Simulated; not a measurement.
# K2PdBr6: one candidate structure

Aim: relax K2PdBr6 from this start, K2ReF6 type (P-3m1, No. 164), and see where it ends.

Computed with an electronic-structure code (DFT PBE, scalar-relativistic, plane waves, PAW, unless a step's input says otherwise).

**1. The starting structure**

Symmetry: P-3m1, No. 164, trigonal system. The conventional cell has a = 7.348 Å, b = 7.348 Å, c = 5.763 Å, α = 90.00°, β = 90.00°, γ = 120.00°. Around K (site symmetry 3m) lie 12 Br at 3.49 to 3.75 Å. Pd (site symmetry -3m) is surrounded by 6 Br at 2.44 Å. 

As a file:

```
K Pd Br
1.0
     7.34764    0.00000    0.00000
    -3.67382    6.36324    0.00000
     0.00000    0.00000    5.76288
K Pd Br
2 1 6
Direct
  0.33333 0.66667 0.30070
  0.66667 0.33333 0.69930
  0.00000 0.00000 0.00000
  0.16170 0.83830 0.77240
  0.16170 0.32340 0.77240
  0.67660 0.83830 0.77240
  0.83830 0.16170 0.22760
  0.32340 0.16170 0.22760
  0.83830 0.67660 0.22760
```

This is candidate A: K2ReF6 type (P-3m1, No. 164).

**2. A first look at the start (candidate A)**

The input, input.yaml:

```yaml
crystal:
  lattice:
    - [7.3476387913, 0.0, 0.0]
    - [-3.6738193957, 6.3632418511, 0.0]
    - [0.0, 0.0, 5.7628798815]
  atoms:
    - { symbol: K, position: [0.3333333333, 0.6666666667, 0.3007] }
    - { symbol: K, position: [0.6666666667, 0.3333333333, 0.6993] }
    - { symbol: Pd, position: [0.0, 0.0, 0.0] }
    - { symbol: Br, position: [0.1617, 0.8383, 0.7724] }
    - { symbol: Br, position: [0.1617, 0.3234, 0.7724] }
    - { symbol: Br, position: [0.6766, 0.8383, 0.7724] }
    - { symbol: Br, position: [0.8383, 0.1617, 0.2276] }
    - { symbol: Br, position: [0.3234, 0.1617, 0.2276] }
    - { symbol: Br, position: [0.8383, 0.6766, 0.2276] }
basis:
  ecutwfc: 420
kpoints:
  mp_grid: { grid: [3, 3, 4] }
hamiltonian:
  xc: pbe
scf:
  occupations: { method: gaussian, width: 0.1 }
  lower_state_search: "off"
output:
  forces: true
  stress: true
  eigenvalues: true
```

Started as:

```
dft run input.yaml --threads 1 --pin off --max-ram 2560MiB --backend cpu --events-out ev --progress --plain --runs-dir out
```

Standard output (excerpt; [...] marks lines left out):

```text
Warning: RAYON_NUM_THREADS=1 ignored (pool sized by the plan → 1); use --threads N
[...]
Pseudopotentials: kind: paw
Pseudopotential: K, paw, valence charge 9, recommended cutoff 420 eV (normal), K.paw
Pseudopotential: Pd, paw, valence charge 18, recommended cutoff 420 eV (normal), Pd.paw
Pseudopotential: Br, paw, valence charge 7, recommended cutoff 420 eV (normal), Br.paw
Functional definition: PBE
[...]
Crystal: 9 atoms, lattice volume = 269.442 Å³
Basis set: ecut = 420 eV, 5299 PW (Γ), exchange–correlation on 100×100×80 points (8 copies of the dense FFT grid, shifted against one another)
Bands: 48, of which v1, the nominal top of the filled ones, is band 39 counted from 1 (38 counted from 0)
Symmetry: 12 space group operations
[...]
E sigma→0 (E₀):  -26755.198744 eV
Fermi energy:    3.938531 eV
[...]
--- Forces (eV/Å), atoms counted from 1 ---
  atom   1  K      0.00000000     0.00000000    -0.36095914
  atom   2  K     -0.00000000    -0.00000000     0.36095914
  atom   3  Pd    -0.00000000    -0.00000000     0.00000000
  atom   4  Br     0.50546036    -0.29182768    -0.32034420
  atom   5  Br    -0.00000000     0.58365536    -0.32034420
  atom   6  Br    -0.50546036    -0.29182768    -0.32034420
  atom   7  Br    -0.50546036     0.29182768     0.32034420
  atom   8  Br     0.50546036     0.29182768     0.32034420
[...]
--- Stress (GPa, compression-positive) ---
        2.139521       0.000000      -0.000000
       -0.000000       2.139521      -0.000000
       -0.000000      -0.000000       4.250962
  P = ⅓ Tr σ = 2.8433 GPa (28.433 kbar)
--- Band table (eV; the first three rows and the last of 10) ---
[...]
```

Wall time 8.8 s (1 thread of Arm Neoverse V1, shared host); peak memory 0.48 GiB.

Read-out: pressure 2.8 GPa, largest force 0.67 eV/Å, gap on this mesh 0.82 eV. Stress or forces are large, so a loose relaxation on a coarse mesh comes first.

**3. Coarse relaxation (candidate A)**

Edit input.yaml of step 2 so:

```diff
@@ -28 +28,6 @@
   eigenvalues: true
+relax:
+  adjacent_minimum: "off"
+  f_tol: 0.04
+  max_steps: 70
+  cell: { stress_tol: 0.4 }
```

Started as:

```
dft run input.yaml --threads 1 --pin off --max-ram 2560MiB --backend cpu --events-out ev --progress --plain --runs-dir out
```

Standard output:

```text
Warning: RAYON_NUM_THREADS=1 ignored (pool sized by the plan → 1); use --threads N
Engine: dft, aarch64-unknown-linux-gnu
[... 5 set-up lines as earlier in the session ...]
  parameter kappa = 0.804
  parameter beta = 0.06672455060314922
  exchange = pbe_x(kappa = kappa, mu = beta*pi^2/3)
  correlation = pbe_c(beta = beta)
Crystal: 9 atoms, lattice volume = 269.442 Å³
Basis set: ecut = 420 eV, 5299 PW (Γ), exchange–correlation on 100×100×80 points (8 copies of the dense FFT grid, shifted against one another)
Bands: 48, of which v1, the nominal top of the filled ones, is band 39 counted from 1 (38 counted from 0)
[... 1 set-up line as earlier in the session ...]
Space group: P-3m1 (ITA 164), of the structure as read, at distance tolerance 6.5e-5 Å
k-points: 10 of 36
Non-local potential: K, projectors of the file, l = 0: 3, l = 1: 2, l = 2: 2
Non-local potential: Pd, projectors of the file, l = 0: 2, l = 1: 2, l = 2: 2, l = 3: 1
Non-local potential: Br, projectors of the file, l = 0: 2, l = 1: 2, l = 2: 2
PAW form: soft (Blöchl's): semilocal exchange-correlation on the pseudo side does not see the compensation charge
PAW one-centre angular grid: K, 110 points (default); XC on 64 Gauss nodes
PAW one-centre angular grid: Pd, 590 points (default); XC on 64 Gauss nodes
PAW one-centre angular grid: Br, 110 points (default); XC on 64 Gauss nodes
Initial density: superposition of atomic densities (neutral atoms: chi_scale 0, normalization atom), corrected by the library's trained network
Initial wavefunctions: pseudopotential atomic-orbital guess
Functional: x = pbe(κ = 0.804, μ = 0.2195149727645171), c = pbe(β = 0.06672455060314922)
SCF iter   1: F=—  HF=-26755.196790 eV  |F-HF|=—  |Δ(HF+E_count)|=         —  Δρ=1.70e-3  dr2=7.34e-3  ethr=1.77e-3  ⟨swp⟩=9.1  Hψ=2584  notcnv=0  defer=9
preconditioner: auto → Resta (q_TF=auto, 2.219 Å⁻¹)  ε∞=3.5  [insulator: Δε(μ)=0.839 eV  Ē_g=11.638 eV  σ=0.100 eV  W_gap=1.00  n_scr=46 (ndim 8)  ℏωp=18.4 eV  f_vac=0.024  D(μ)=0.00/eV (n_scr^D=0)  ε∞_Penn≈3.5]
SCF iter   2: F=—  HF=-26755.199299 eV  |F-HF|=—  |Δ(HF+E_count)|=   2.51e-3  Δρ=1.25e-3  dr2=6.32e-3  ethr=9.42e-6  ⟨swp⟩=3.0  Hψ=967  notcnv=0  defer=9
SCF iter   3: F=—  HF=-26755.198633 eV  |F-HF|=—  |Δ(HF+E_count)|=   6.65e-4  Δρ=5.62e-4  dr2=7.09e-4  ethr=8.11e-6  ⟨swp⟩=2.0  Hψ=569  notcnv=0  defer=9
SCF iter   4: F=—  HF=-26755.198834 eV  |F-HF|=—  |Δ(HF+E_count)|=   2.01e-4  Δρ=1.64e-4  dr2=1.24e-4  ethr=9.09e-7  ⟨swp⟩=2.5  Hψ=800  notcnv=0  defer=9
SCF iter   5: F=—  HF=-26755.198843 eV  |F-HF|=—  |Δ(HF+E_count)|=   9.38e-6  Δρ=5.36e-5  dr2=1.60e-5  ethr=1.59e-7  ⟨swp⟩=2.0  Hψ=745  notcnv=0  defer=9
SCF iter   6: F=—  HF=-26755.198744 eV  |F-HF|=—  |Δ(HF+E_count)|=   9.93e-5  Δρ=1.90e-5  dr2=1.38e-6  ethr=2.05e-8  ⟨swp⟩=2.1  Hψ=660  notcnv=0  defer=9
SCF iter   7: F=—  HF=-26755.198744 eV  |F-HF|=—  |Δ(HF+E_count)|=   2.59e-7  Δρ=5.76e-6  dr2=1.88e-7  ethr=1.77e-9  ⟨swp⟩=2.1  Hψ=583  notcnv=0  defer=9
SCF iter   8: F=-26755.198744 eV  HF=-26755.198744 eV  |F-HF|=5.25e-9  |Δ(HF+E_count)|=   6.17e-9  Δρ=1.22e-6  dr2=8.29e-9  ethr=1.28e-10  ⟨swp⟩=13.2  Hψ=2350  notcnv=0
SCF 1 converged in 8 iterations: F = -26755.198744 eV  dr2 = 8.29e-9
relax step   1: F+E_penalty+E_count = -26755.19874442 eV  Δ(F+E_penalty+E_count) = +0.000e0 eV  max|allowed force component| = 5.837e-1 eV/Å  Δτ_max = 0.0000 Å  P = +2.843 GPa  Ω = 269.442 Å³  (8 SCF iters, dr2 threshold 1.00e-7 eV, accepted)
Crystal: 9 atoms, lattice volume = 281.353 Å³
Basis set: ecut = 420 eV, 5481 PW (Γ), exchange–correlation on 100×100×80 points (8 copies of the dense FFT grid, shifted against one another)
Initial density: handed on by an earlier stage of this run
Initial wavefunctions: those handed on with the density
iter 1 solved again at ethr=7.50e-4 eV; its pass at ethr=3.10e-3 eV (dr2=5.85e-1 eV) is discarded
SCF iter   1: F=—  HF=-26755.636806 eV  |F-HF|=—  |Δ(HF+E_count)|=         —  Δρ=1.00e-2  dr2=5.92e-1  ethr=7.50e-4  ⟨swp⟩=2.4  Hψ=2689  notcnv=0
preconditioner: auto → Resta (q_TF=auto, 2.203 Å⁻¹)  ε∞=3.5  [insulator: Δε(μ)=0.448 eV  Ē_g=11.436 eV  σ=0.100 eV  W_gap=1.00  n_scr=46 (ndim 8)  ℏωp=18.0 eV  f_vac=0.027  D(μ)=0.02/eV (n_scr^D=0)  ε∞_Penn≈3.5]
SCF iter   2: F=—  HF=-26755.583560 eV  |F-HF|=—  |Δ(HF+E_count)|=   5.32e-2  Δρ=1.03e-2  dr2=3.73e-1  ethr=7.50e-4  ⟨swp⟩=3.2  Hψ=863  notcnv=0  defer=1
SCF iter   3: F=—  HF=-26755.533760 eV  |F-HF|=—  |Δ(HF+E_count)|=   4.98e-2  Δρ=2.54e-3  dr2=3.05e-2  ethr=4.78e-4  ⟨swp⟩=2.7  Hψ=786  notcnv=0  defer=1
SCF iter   4: F=—  HF=-26755.526447 eV  |F-HF|=—  |Δ(HF+E_count)|=   7.31e-3  Δρ=7.82e-4  dr2=1.76e-3  ethr=3.91e-5  ⟨swp⟩=2.0  Hψ=641  notcnv=0  defer=1
SCF iter   5: F=—  HF=-26755.526192 eV  |F-HF|=—  |Δ(HF+E_count)|=   2.54e-4  Δρ=1.93e-4  dr2=1.34e-4  ethr=2.26e-6  ⟨swp⟩=2.0  Hψ=676  notcnv=0  defer=1
SCF iter   6: F=—  HF=-26755.526100 eV  |F-HF|=—  |Δ(HF+E_count)|=   9.22e-5  Δρ=4.90e-5  dr2=9.18e-6  ethr=1.71e-7  ⟨swp⟩=2.0  Hψ=805  notcnv=0  defer=1
SCF iter   7: F=-26755.526106 eV  HF=-26755.526105 eV  |F-HF|=4.59e-7  |Δ(HF+E_count)|=   5.10e-6  Δρ=1.27e-5  dr2=4.25e-7  ethr=1.15e-9  ⟨swp⟩=12.1  Hψ=2780  notcnv=0
SCF 2 converged in 7 iterations: F = -26755.526106 eV  dr2 = 4.25e-7
relax step   2: F+E_penalty+E_count = -26755.52610565 eV  Δ(F+E_penalty+E_count) = -3.274e-1 eV  max|allowed force component| = 2.779e-1 eV/Å  Δτ_max = 0.1104 Å  P = -0.121 GPa  Ω = 281.353 Å³  energy of the carried Pulay correction = -9.632e-4 eV  (7 SCF iters, dr2 threshold 9.00e-7 eV, accepted)
Crystal: 9 atoms, lattice volume = 293.109 Å³
Basis set: ecut = 420 eV, 5745 PW (Γ), exchange–correlation on 100×100×80 points (8 copies of the dense FFT grid, shifted against one another)
iter 1 solved again at ethr=6.27e-4 eV; its pass at ethr=3.10e-3 eV (dr2=4.89e-1 eV) is discarded
SCF iter   1: F=—  HF=-26755.856913 eV  |F-HF|=—  |Δ(HF+E_count)|=         —  Δρ=9.44e-3  dr2=4.90e-1  ethr=6.27e-4  ⟨swp⟩=2.4  Hψ=2773  notcnv=0
preconditioner: auto → Resta (q_TF=auto, 2.188 Å⁻¹)  ε∞=3.4  [insulator: Δε(μ)=0.718 eV  Ē_g=11.437 eV  σ=0.100 eV  W_gap=1.00  n_scr=46 (ndim 8)  ℏωp=17.6 eV  f_vac=0.053  D(μ)=0.00/eV (n_scr^D=0)  ε∞_Penn≈3.4]
SCF iter   2: F=—  HF=-26755.724376 eV  |F-HF|=—  |Δ(HF+E_count)|=   1.33e-1  Δρ=4.75e-3  dr2=9.91e-2  ethr=6.27e-4  ⟨swp⟩=2.7  Hψ=854  notcnv=0
SCF iter   3: F=—  HF=-26755.712255 eV  |F-HF|=—  |Δ(HF+E_count)|=   1.21e-2  Δρ=4.70e-3  dr2=1.00e-1  ethr=1.27e-4  ⟨swp⟩=2.0  Hψ=912  notcnv=0  defer=1
SCF iter   4: F=—  HF=-26755.697388 eV  |F-HF|=—  |Δ(HF+E_count)|=   1.49e-2  Δρ=1.17e-3  dr2=4.11e-3  ethr=1.27e-4  ⟨swp⟩=2.0  Hψ=695  notcnv=0  defer=1
SCF iter   5: F=—  HF=-26755.696682 eV  |F-HF|=—  |Δ(HF+E_count)|=   7.06e-4  Δρ=1.74e-4  dr2=1.19e-4  ethr=5.26e-6  ⟨swp⟩=2.2  Hψ=668  notcnv=0  defer=1
SCF iter   6: F=—  HF=-26755.696669 eV  |F-HF|=—  |Δ(HF+E_count)|=   1.32e-5  Δρ=5.72e-5  dr2=7.98e-6  ethr=1.53e-7  ⟨swp⟩=2.1  Hψ=785  notcnv=0  defer=2
SCF iter   7: F=—  HF=-26755.696675 eV  |F-HF|=—  |Δ(HF+E_count)|=   6.01e-6  Δρ=1.58e-5  dr2=9.88e-7  ethr=1.15e-9  ⟨swp⟩=14.3  Hψ=2780  notcnv=0
SCF iter   8: F=-26755.696676 eV  HF=-26755.696676 eV  |F-HF|=1.02e-7  |Δ(HF+E_count)|=   1.31e-6  Δρ=3.55e-6  dr2=6.18e-8  ethr=1.15e-9  ⟨swp⟩=5.7  Hψ=1755  notcnv=0
SCF 3 converged in 8 iterations: F = -26755.696676 eV  dr2 = 6.18e-8
relax step   3: F+E_penalty+E_count = -26755.69667615 eV  Δ(F+E_penalty+E_count) = -1.706e-1 eV  max|allowed force component| = 1.854e-1 eV/Å  Δτ_max = 0.1976 Å  P = -0.167 GPa  Ω = 293.109 Å³  energy of the carried Pulay correction = -1.874e-3 eV  (8 SCF iters, dr2 threshold 9.00e-7 eV, accepted)
[... 12 lines left out ...]
relax step   4: F+E_penalty+E_count = -26755.78287170 eV  Δ(F+E_penalty+E_count) = -8.620e-2 eV  max|allowed force component| = 1.128e-1 eV/Å  Δτ_max = 0.1950 Å  P = +0.049 GPa  Ω = 295.780 Å³  energy of the carried Pulay correction = -2.076e-3 eV  (7 SCF iters, dr2 threshold 9.00e-7 eV, accepted)
[... 13 lines left out ...]
relax step   5: F+E_penalty+E_count = -26755.81219417 eV  Δ(F+E_penalty+E_count) = -2.932e-2 eV  max|allowed force component| = 1.024e-1 eV/Å  Δτ_max = 0.1961 Å  P = +0.571 GPa  Ω = 300.825 Å³  energy of the carried Pulay correction = -2.451e-3 eV  (8 SCF iters, dr2 threshold 7.95e-7 eV, accepted)
[... 12 lines left out ...]
relax step   6: F+E_penalty+E_count = -26755.83023876 eV  Δ(F+E_penalty+E_count) = -1.804e-2 eV  max|allowed force component| = 1.722e-2 eV/Å  Δτ_max = 0.0268 Å  P = +0.139 GPa  Ω = 307.138 Å³  energy of the carried Pulay correction = -2.912e-3 eV  (7 SCF iters, dr2 threshold 9.00e-7 eV, accepted)
[... 13 lines left out ...]
relax step   7: F+E_penalty+E_count = -26755.83247625 eV  Δ(F+E_penalty+E_count) = -2.237e-3 eV  max|allowed force component| = 9.220e-3 eV/Å  Δτ_max = 0.0105 Å  P = +0.035 GPa  Ω = 310.452 Å³  energy of the carried Pulay correction = -3.150e-3 eV  (8 SCF iters, accepted)
Basis set: ecut = 420 eV, 6095 PW (Γ), exchange–correlation on 100×100×90 points (8 copies of the dense FFT grid, shifted against one another)
Initial wavefunctions: pseudopotential atomic-orbital guess (no wavefunctions were taken with the density)
iter 1 solved again at ethr=6.69e-7 eV; its pass at ethr=3.10e-3 eV (dr2=5.22e-4 eV) is discarded
SCF iter   1: F=—  HF=-26755.850333 eV  |F-HF|=—  |Δ(HF+E_count)|=         —  Δρ=3.70e-4  dr2=7.33e-5  ethr=6.69e-7  ⟨swp⟩=3.0  Hψ=3799  notcnv=0
preconditioner: auto → Resta (q_TF=auto, 2.167 Å⁻¹)  ε∞=3.3  [insulator: Δε(μ)=0.900 eV  Ē_g=11.365 eV  σ=0.100 eV  W_gap=1.00  n_scr=58 (ndim 8)  ℏωp=17.1 eV  f_vac=0.125  D(μ)=0.00/eV (n_scr^D=0)  ε∞_Penn≈3.3]
SCF iter   2: F=—  HF=-26755.851774 eV  |F-HF|=—  |Δ(HF+E_count)|=   1.44e-3  Δρ=1.93e-4  dr2=5.43e-5  ethr=9.40e-8  ⟨swp⟩=2.0  Hψ=827  notcnv=0
SCF iter   3: F=—  HF=-26755.852153 eV  |F-HF|=—  |Δ(HF+E_count)|=   3.79e-4  Δρ=1.25e-4  dr2=3.11e-5  ethr=6.96e-8  ⟨swp⟩=2.0  Hψ=646  notcnv=0
SCF iter   4: F=—  HF=-26755.852262 eV  |F-HF|=—  |Δ(HF+E_count)|=   1.09e-4  Δρ=2.19e-5  dr2=3.13e-7  ethr=3.99e-8  ⟨swp⟩=2.0  Hψ=807  notcnv=0
SCF iter   5: F=—  HF=-26755.852173 eV  |F-HF|=—  |Δ(HF+E_count)|=   8.87e-5  Δρ=1.57e-6  dr2=2.75e-9  ethr=7.38e-12  ⟨swp⟩=8.7  Hψ=2862  notcnv=0
SCF iter   6: F=-26755.852173 eV  HF=-26755.852173 eV  |F-HF|=3.93e-10  |Δ(HF+E_count)|=   6.00e-9  Δρ=2.82e-7  dr2=2.10e-10  ethr=3.53e-12  ⟨swp⟩=2.1  Hψ=1754  notcnv=0
SCF 8 converged in 6 iterations: F = -26755.852173 eV  dr2 = 2.10e-10
relax step   8: F+E_penalty+E_count = -26755.85217307 eV  Δ(F+E_penalty+E_count) = -1.970e-2 eV  max|allowed force component| = 8.485e-3 eV/Å  Δτ_max = 0.0000 Å  P = +0.154 GPa  Ω = 310.452 Å³  stress off target by 3.69e-1 GPa  SCF on the basis re-selected at this cell (its energy is not comparable with the rows above)  (6 SCF iters)
basis re-selected at this cell: Δ(F+E_penalty+E_count) = -1.970e-2 eV, ΔP = +0.119 GPa vs the last step (what re-selecting the basis moved, of the pressure what is left beyond the Pulay correction that the steps carried, after the strain that the cell walked since its last selection, with what the two solves' SCF thresholds leave and, on support functions, any second-order correction that the steps lacked; it is no measure of the basis error at this ecutwfc). The dense FFT grid was sized anew with the basis: this SCF ran on 50×50×45 points, the steps before it on 50×50×40, so part of this shift can come from that change (see relax.cell in the input reference). This SCF's stress stands 3.69e-1 GPa from its target on what of the cell is left free (relax.cell.stress_tol is 4.00e-1 GPa) and its largest allowed force component is 8.49e-3 eV/Å (relax.f_tol is 4.00e-2 eV/Å): within both
SCF converged after 6 iterations
Free energy (F): -26755.852173 eV
Harris-Foulkes:  -26755.852173 eV  (|F-HF|=3.93e-10)
Internal energy: -26755.852173 eV  (E = F + TS)
E sigma→0 (E₀):  -26755.852173 eV
Fermi energy:    2.497707 eV
--- Per-component energies (eV) ---
  E_band       = -812.681912
  E_kinetic    = 1814.873681
  E_local      = -7462.817670  (includes V_loc(G=0)·N_el)
  E_nonlocal   = 662.235712
  E_hartree    = 2892.805060
  E_xc         = -2022.479327
  E_vxc        = -1158.247391  (∫ρ·V_xc dr)
  E_paw        = -18792.508746  (= ΣΔE_a)
  E_vpaw       = -454.335575  (= ΣTr[D̂ρ^β])
  E_aug_tail   = 0.000201  (compensation charges beyond the density's cutoff)
  E_ewald      = -3847.961085
  E_smearing   = -0.000000  (= −TS)
  E_closure    = 0.000000  (closes the sum)
  Σ components = -26755.852173   (vs F -26755.852173, Δ=0.00e0)
--- Forces (eV/Å), atoms counted from 1 ---
  atom   1  K     -0.00000000    -0.00000000     0.00089926
  atom   2  K      0.00000000     0.00000000    -0.00089926
  atom   3  Pd    -0.00000000     0.00000000     0.00000000
  atom   4  Br     0.00734865    -0.00424274     0.00467351
  atom   5  Br    -0.00000000     0.00848549     0.00467351
  atom   6  Br    -0.00734865    -0.00424274     0.00467351
  atom   7  Br    -0.00734865     0.00424274    -0.00467351
  atom   8  Br     0.00734865     0.00424274    -0.00467351
  atom   9  Br     0.00000000    -0.00848549    -0.00467351
  max |Σ_I F_I| component: 3.47e-18 eV/Å
--- Stress (GPa, compression-positive) ---
        0.046839      -0.000000       0.000000
       -0.000000       0.046839      -0.000000
       -0.000000      -0.000000       0.369354
  P = ⅓ Tr σ = 0.1543 GPa (1.543 kbar)
--- Band table (eV; the first three rows and the last of 10) ---
  k-point 0: bands = ["-82.9039", "-48.5891", "-48.5828", "-48.5828", "-26.6065", "-26.6051", "-11.8865", "-11.3558", "-11.2683", "-11.2683", "-11.1784", "-11.1784", "-10.1021", "-10.0816", "-10.0816", "-10.0800", "-10.0638", "-10.0638", "-2.1294", "-2.0468", "-2.0468", "-1.5034", "-1.4408", "-1.4408", "-0.8070", "-0.3679", "-0.3679", "0.8273", "0.8499", "0.8499", "1.0274", "1.0274", "1.3775", "1.5215", "1.7505", "1.7505", "1.9172", "1.9172", "2.0576", "3.5038", "3.5038", "6.3964", "7.9290", "7.9871", "8.8876", "8.8876", "9.0006", "9.5452"]
  k-point 1: bands = ["-82.9039", "-48.5891", "-48.5828", "-48.5828", "-26.6065", "-26.6051", "-11.8665", "-11.3847", "-11.2581", "-11.2581", "-11.1870", "-11.1870", "-10.0988", "-10.0825", "-10.0825", "-10.0777", "-10.0651", "-10.0651", "-2.0936", "-2.0478", "-2.0478", "-1.4633", "-1.4633", "-1.4356", "-0.8308", "-0.4328", "-0.4328", "0.8225", "0.9182", "0.9182", "1.1207", "1.1207", "1.3259", "1.4139", "1.7384", "1.7384", "1.9370", "1.9370", "2.0103", "3.4981", "3.4981", "6.8916", "7.4368", "8.4494", "8.6511", "8.6511", "9.1130", "9.1528"]
  k-point 2: bands = ["-82.9039", "-48.5891", "-48.5828", "-48.5828", "-26.6065", "-26.6051", "-11.8442", "-11.4158", "-11.2442", "-11.2442", "-11.1993", "-11.1993", "-10.0956", "-10.0833", "-10.0833", "-10.0753", "-10.0664", "-10.0664", "-2.0574", "-2.0499", "-2.0499", "-1.4813", "-1.4813", "-1.3557", "-0.8585", "-0.4969", "-0.4969", "0.7802", "0.9637", "0.9637", "1.1750", "1.2530", "1.2530", "1.4569", "1.7338", "1.7338", "1.9294", "1.9294", "1.9564", "3.4890", "3.4890", "7.3499", "7.5427", "8.2831", "8.7113", "8.7113", "8.8024", "8.8024"]
  k-point 9: bands = ["-82.9039", "-48.5891", "-48.5828", "-48.5828", "-26.6058", "-26.6058", "-11.7470", "-11.3909", "-11.3909", "-11.2698", "-11.2154", "-11.2154", "-10.0870", "-10.0870", "-10.0688", "-10.0491", "-10.0470", "-10.0470", "-2.1880", "-2.1880", "-1.5914", "-1.4495", "-1.4495", "-1.2914", "-0.4434", "-0.4434", "-0.1664", "0.6947", "0.6947", "0.8344", "1.0509", "1.2625", "1.2625", "1.3622", "1.3622", "1.4497", "1.6169", "1.7491", "1.7491", "3.1112", "3.1112", "8.2685", "8.2685", "9.3473", "9.3473", "9.3990", "9.4091", "9.9631"]
--- Relaxed structure (7 steps of the walk, 7 accepted, 1 SCFs on fresh bases) ---
  F+E_penalty+E_count = -26755.85217307 eV   max|allowed force component| = 8.485e-3 eV/Å   (the final SCF, on the basis selected at the relaxed cell)
  cell:  # Å, volume = 310.4518 Å³
    - [7.33286931162118, 2.880953756631406e-11, -3.646223924486575e-17]
    - [-3.66643465583554, 6.350451106480847, -1.6542351552726397e-28]
    - [-2.85979633657231e-17, -1.6511041847774915e-17, 6.666773302193869]
  atoms:
    - { symbol: K, position: [0.3333333333333333, 0.6666666666666667, 0.17781131270312098] }
    - { symbol: K, position: [0.6666666666666667, 0.3333333333333333, 0.8221886872968789] }
    - { symbol: Pd, position: [-5.200846089343316e-19, 1.7038519010804874e-19, 1.2207902255493824e-18] }
    - { symbol: Br, position: [0.16099382288770675, 0.839006177112293, 0.7830738582933189] }
    - { symbol: Br, position: [0.16099382288770683, 0.32198764577541367, 0.7830738582933189] }
    - { symbol: Br, position: [0.6780123542245862, 0.839006177112293, 0.7830738582933189] }
    - { symbol: Br, position: [0.8390061771122931, 0.1609938228877069, 0.21692614170668098] }
    - { symbol: Br, position: [0.3219876457754137, 0.16099382288770686, 0.21692614170668098] }
    - { symbol: Br, position: [0.8390061771122932, 0.6780123542245861, 0.21692614170668098] }
```

Run time: 81 s. Hardware: 1 thread of Arm Neoverse V1, shared host; peak memory 0.53 GiB.

The steps of the relaxation:

```
step  E - E(step 1) (eV/cell)  largest force component (eV/Å)  pressure (GPa)  volume (Å³)
   1                   0.0000                          0.5837            2.84       269.44
   2                  -0.3274                          0.2779           -0.12       281.35
   3                  -0.4979                          0.1854           -0.17       293.11
   4                  -0.5841                          0.1128            0.05       295.78
   5                  -0.6134                          0.1024            0.57       300.82
   6                  -0.6315                          0.0172            0.14       307.14
   7                  -0.6337                          0.0092            0.04       310.45
   8                  -0.6534                          0.0085            0.15       310.45
```

Step 1 is the start. Step 8 repeats the geometry before it on a plane-wave basis chosen anew for that cell, so its energy need not be comparable with the rows above.

|  | before | after | change |
| --- | --- | --- | --- |
| a (Å) | 7.348 | 7.333 | -0.2 % |
| b (Å) | 7.348 | 7.333 | -0.2 % |
| c (Å) | 5.763 | 6.667 | +15.7 % |
| volume (Å³/atom) | 29.94 | 34.49 | +15.2 % |
| shortest distance (Å) | 2.440 | 2.505 | +2.6 % |
| space group (0.01 Å) | P-3m1 | P-3m1 | same |

Forces and stress were held to the start's 12 operations: a distortion of lower symmetry was not tested.

(Part 1 of 3 ends here.)
